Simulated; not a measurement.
**CH₅GaO₃: trial inputs and their diagnosis**

Aim: try 3 inputs for CH₅GaO₃ as typed, read how each ends, and find what has to change.

Program: an electronic-structure code, Gaussian basis. Level of theory: the settings change from run to run. These are calculated values, not measurements.

### Step 1. The geometry

An earlier PBE0-D4 in a triple-zeta def2 set relaxation fixed the geometry.

SMILES `C[O][Ga]([OH])[OH]`, 10 atoms, charge 0, spin multiplicity 1.

Atoms are counted from 1 here; the program's logs count them from 0.

Bond lengths: C1–O2 1.410 Å, C1–H6 1.095 Å, C1–H7 1.095 Å, C1–H8 1.096 Å, O2–Ga3 1.761 Å, Ga3–O4 1.783 Å, Ga3–O5 1.774 Å, O4–H9 0.959 Å, O5–H10 0.959 Å. Angles: O2–C1–H6 109.4°, O2–C1–H7 109.5°, O2–C1–H8 113.4°, H6–C1–H7 108.1°, H6–C1–H8 108.1°, H7–C1–H8 108.1°, C1–O2–Ga3 122.0°, O2–Ga3–O4 117.5°, O2–Ga3–O5 117.5°, O4–Ga3–O5 125.1°, Ga3–O4–H9 115.0°, Ga3–O5–H10 114.3°.

As a file:

```csv
atom,x (Å),y (Å),z (Å)
C1,0.14876,-1.87564,0.20703
O2,0.70035,-0.80729,-0.53039
Ga3,0.16273,0.85536,-0.31044
O4,-1.11604,1.15293,0.89588
O5,0.93620,2.10422,-1.30518
H6,0.94473,-2.38663,0.75860
H7,-0.30729,-2.59701,-0.47910
H8,-0.61515,-1.55871,0.92569
H9,-1.38087,2.06959,0.98859
H10,0.60977,2.99198,-1.14767
```

### Step 2. Input 1

File in.yaml:

```yaml
crystal:
  periodic: [false, false, false]
  atoms:
    - {symbol: C, position_ang: [0.148763, -1.875642, 0.207028]}
    - {symbol: O, position_ang: [0.700348, -0.807288, -0.530392]}
    - {symbol: Ga, position_ang: [0.162725, 0.855363, -0.310441]}
    - {symbol: O, position_ang: [-1.116044, 1.152929, 0.895880]}
    - {symbol: O, position_ang: [0.936205, 2.104222, -1.305182]}
    - {symbol: H, position_ang: [0.944731, -2.386632, 0.758598]}
    - {symbol: H, position_ang: [-0.307287, -2.597015, -0.479098]}
    - {symbol: H, position_ang: [-0.615145, -1.558705, 0.925693]}
    - {symbol: H, position_ang: [-1.380870, 2.069590, 0.988586]}
    - {symbol: H, position_ang: [0.609774, 2.991976, -1.147673]}
basis:
  gaussian: {orbitals: def2-TZVPD}
hamiltonian: {xc: {name: HF}}
correlation: {active_space: {window: {electrons: 6, orbitals: 2}}}
output: {forces: true}
```

Launch:

```sh
dft run in.yaml --threads 4 --pin off --events-out ev --progress --plain --max-ram 10444MiB
```

What it wrote:

```text
Functional definition: HF
  name "HF"
  cite "Fock, Z. Phys. 61, 126 (1930) doi:10.1007/BF01340294"
  parent pbe
  exchange = exact_x
  correlation = 0
1702 factors; integrals over basis functions are off by at most 1.1e-3 eV
mean field evaluation 1: about -59554.4192 eV, gradient 5.9e1 eV
mean field evaluation 2: about -59554.5513 eV, gradient 5.9e1 eV
mean field evaluation 4: about -59560.5877 eV, gradient 4.1e0 eV
mean field evaluation 8: about -59560.6439 eV, gradient 5.0e-1 eV
mean field -59560.64450376 eV, -2188.8133138583 hartree, gradient 2.1e-6 eV, S^2 0.000000; 0 other end points of the search recorded, 0 dependent functions left out
reference -59560.64450376 eV, -2188.8133138583 hartree; 33, 33 occupied and 223, 223 virtual orbitals, 1702 factors
Error: 6 electrons in 2 orbitals form no window around the highest filled level of the reference
```

Run time: 3.5 s. Hardware: 4 threads of Arm Neoverse V1, shared host; peak memory 0.77 GiB.

What is wrong: The run stopped with an error. The active space doesn't fit the electrons. Fix: choose a window whose electrons and orbitals fit the reference.

### Step 3. Input 2

File in.yaml:

```yaml
crystal:
  periodic: [false, false, false]
  atoms:
    - {symbol: C, position_ang: [-0.073585, -1.735900, 0.176084]}
    - {symbol: O, position_ang: [0.560579, -0.890593, -0.477499]}
    - {symbol: Ga, position_ang: [0.221588, 0.775939, -0.257412]}
    - {symbol: O, position_ang: [-1.061759, 1.179516, 0.964871]}
    - {symbol: O, position_ang: [0.949775, 2.118453, -1.400316]}
    - {symbol: H, position_ang: [1.157057, -2.412379, 0.835076]}
    - {symbol: H, position_ang: [-0.242226, -2.561149, -0.391256]}
    - {symbol: H, position_ang: [-0.567597, -1.718803, 0.776112]}
    - {symbol: H, position_ang: [-1.443435, 1.906118, 0.773986]}
    - {symbol: H, position_ang: [0.694707, 2.949397, -0.961815]}
basis:
  gaussian: {orbitals: "6-31G*"}
hamiltonian: {xc: {name: SVWN5}}
relax: {f_tol: 0.001, max_steps: 3}
```

The command is unchanged.

What it wrote:

```text
Functional definition: SVWN5
  name "SVWN5"
  cite "Dirac, Proc. Camb. Phil. Soc. 26, 376 (1930) doi:10.1017/S0305004100016108"
  cite "Slater, Phys. Rev. 81, 385 (1951) doi:10.1103/PhysRev.81.385"
  cite "Vosko, Wilk & Nusair, Can. J. Phys. 58, 1200 (1980) doi:10.1139/p80-159"
  exchange = slater_x
  correlation = vwn5_c
1192 factors; their error is unknown
mean field evaluation 1: about -59466.4578 eV, gradient 1.1e2 eV
mean field evaluation 2: about -59378.3998 eV, gradient 2.3e2 eV
mean field evaluation 4: about -59486.9314 eV, gradient 2.6e1 eV
mean field evaluation 8: about -59488.5193 eV, gradient 5.2e-1 eV
mean field evaluation 16: about -59488.4776 eV, gradient 1.1e-4 eV
mean field -59488.47763628 eV, -2186.1612303949 hartree, gradient 5.7e-5 eV, S^2 0.000000; 0 other end points of the search recorded, 0 dependent functions left out
the calculation of the forces begins
reference -59488.47768614 eV, -2186.1612322272 hartree; 33, 33 occupied and 72, 72 virtual orbitals, 1192 factors
relax step   1: F+E_penalty+E_count = -59488.47763628 eV  Δ(F+E_penalty+E_count) = +0.000e0 eV  max|allowed force component| = 2.302e1 eV/Å  Δτ_max = 0.0000 Å  (29 SCF iters, accepted)
these checks for a lower state are left out or cut short: starts, cluster_reference, orbital_swaps, neighbouring_geometries, increment
1192 factors; their error is unknown
mean field -59494.60563489 eV, -2186.3864301900 hartree, gradient 2.7e-5 eV, S^2 0.000000; 0 other end points of the search recorded, 0 dependent functions left out
the calculation of the forces begins
reference -59494.60568471 eV, -2186.3864320209 hartree; 33, 33 occupied and 72, 72 virtual orbitals, 1192 factors
relax step   2: F+E_penalty+E_count = -59494.60563489 eV  Δ(F+E_penalty+E_count) = -6.128e0 eV  max|allowed force component| = 5.032e0 eV/Å  Δτ_max = 0.1969 Å  (35 SCF iters, accepted)
these checks for a lower state are left out or cut short: starts, cluster_reference, orbital_swaps, neighbouring_geometries, increment
1192 factors; their error is unknown
mean field evaluation 32: about -59495.3009 eV, gradient 1.1e-5 eV
mean field -59495.30092922 eV, -2186.4119817853 hartree, gradient 1.1e-5 eV, S^2 0.000000; 0 other end points of the search recorded, 0 dependent functions left out
the calculation of the forces begins
reference -59495.30097872 eV, -2186.4119836045 hartree; 33, 33 occupied and 72, 72 virtual orbitals, 1192 factors
relax step   3: F+E_penalty+E_count = -59495.30092922 eV  Δ(F+E_penalty+E_count) = -6.953e-1 eV  max|allowed force component| = 1.722e0 eV/Å  Δτ_max = 0.1465 Å  (30 SCF iters, accepted)
Error: geometry relaxation did not converge after 3 steps: max|allowed force component| = 1.72e0 eV/Å (threshold 1.0e-3). Raise `relax.max_steps` over both its present limit and 3, loosen `relax.f_tol`, or start from a geometry closer to equilibrium. Where this run's directory can be resumed (`checkpoint.write`), a resume goes on for up to `relax.max_steps` more
```

Run time: 2.2 s. Hardware: 4 threads of Arm Neoverse V1, shared host.

**Diagnosis.** The run did not converge. The relaxation is allowed too few steps for its threshold. The start was also shaken off the relaxed geometry, so there is far to go. Its coordinates are also moved off the relaxed structure. To mend it, raise relax.max_steps.

### Step 4. Input 3

File in.yaml:

```yaml
crystal:
  periodic: [false, false, false]
  atoms:
    - {symbol: C, position_ang: [0.148763, -1.875642, 0.207028]}
    - {symbol: O, position_ang: [0.700348, -0.807288, -0.530392]}
    - {symbol: Ga, position_ang: [0.162725, 0.855363, -0.310441]}
    - {symbol: O, position_ang: [-1.116044, 1.152929, 0.895880]}
    - {symbol: O, position_ang: [0.936205, 2.104222, -1.305182]}
    - {symbol: H, position_ang: [0.944731, -2.386632, 0.758598]}
    - {symbol: H, position_ang: [-0.307287, -2.597015, -0.479098]}
    - {symbol: H, position_ang: [-0.615145, -1.558705, 0.925693]}
    - {symbol: H, position_ang: [-1.380870, 2.069590, 0.988586]}
    - {symbol: H, position_ang: [0.609774, 2.991976, -1.147673]}
basis:
  gaussian: {orbitals: def2-TZVPP, fitting: {mean_field: cc-pVTZ-jkfit}, point_charges: [{charge: 1.00, position_ang: [5.344, -0.513, 0.889]}]}
magnetization: {spin_polarized: true, initial_magnetization: 4}
hamiltonian: {xc: {name: wB97X-V}}
output: {forces: true}
```

The command is unchanged.

What it wrote, cut to the lines that bear on the results:

```text
Functional definition: wB97X-V
  name "wB97X-V"
  cite "Mardirossian & Head-Gordon, Phys. Chem. Chem. Phys. 16, 9904 (2014) doi:10.1039/C3CP54374A"
  cite "Becke, J. Chem. Phys. 107, 8554 (1997) doi:10.1063/1.475007"
  cite "Vydrov & Van Voorhis, J. Chem. Phys. 133, 244103 (2010) doi:10.1063/1.3521275"
[...]
      + integral(e_c_pw_opposite_spin*poly(b97_u_opposite, cos0, cos1)) + vv10(b, c)
673 factors; integrals over basis functions are off by at most 7.0e-1 eV
673 factors; integrals over basis functions are off by at most 5.5e-7 eV
[...]
mean field -59623.60125804 eV, -2191.1269319044 hartree, gradient 4.7e-7 eV, S^2 6.011376; 6 other end points of the search recorded, 0 dependent functions left out
[...]
reference -59623.60125869 eV, -2191.1269319286 hartree; 35, 31 occupied and 207, 211 virtual orbitals, 673 factors
Total energy: -59623.60125869 eV, -2191.1269319286 hartree
Atom 0 at     0.148763    -1.875642     0.207028 Å, force    -0.367189     0.528054     0.357927 eV/Å
Atom 1 at     0.700348    -0.807288    -0.530392 Å, force     1.567416    -6.249100    -0.385007 eV/Å
Atom 2 at     0.162725     0.855363    -0.310441 Å, force     0.275620     2.405929    -0.866900 eV/Å
Atom 3 at    -1.116044     1.152929     0.895880 Å, force    -2.842405    -0.104758     3.122241 eV/Å
Atom 4 at     0.936205     2.104222    -1.305182 Å, force     1.553390     1.571005    -1.545078 eV/Å
Atom 5 at     0.944731    -2.386632     0.758598 Å, force     0.267491    -0.050362    -0.276685 eV/Å
Atom 6 at    -0.307287    -2.597015    -0.479098 Å, force     0.226523    -0.017759    -0.335350 eV/Å
Atom 7 at    -0.615145    -1.558705     0.925693 Å, force     0.062363     0.208135    -0.165649 eV/Å
Atom 8 at    -1.380870     2.069590     0.988586 Å, force    -0.455525     1.075103     0.176697 eV/Å
Atom 9 at     0.609774     2.991976    -1.147673 Å, force    -0.144057     0.504103    -0.042420 eV/Å
Dipole moment:    -0.670587    -0.348406     0.383451 e Å
```

It took 56 s on 4 threads of Arm Neoverse V1, shared host; peak memory 1.2 GiB.

What is wrong: It ended without an error, which proves nothing about the input. The spin is set far too high for this molecule. It asks for 4 unpaired electrons; the ground state has 0. Its energy belongs to an excited spin state, not the ground state. Cure: set initial_magnetization back to that of the ground state, and remove the point charge.

### Step 5. How the tries ended

```csv
input,level,ended,cause,time
1,HF/def2-TZVPD,stopped by an error,the active space doesn't fit the electrons,3.5 s
2,SVWN5/6-31G*,not converged,the relaxation is allowed too few steps for its threshold,2.2 s
3,wB97X-V/def2-TZVPP,converged,the spin is set far too high for this molecule,56 s
```

1 stopped by an error, 1 not converged, 1 converged. The dangerous case is the input that converges on a wrong geometry, charge, spin, basis or grid: often only a look at the input shows it.
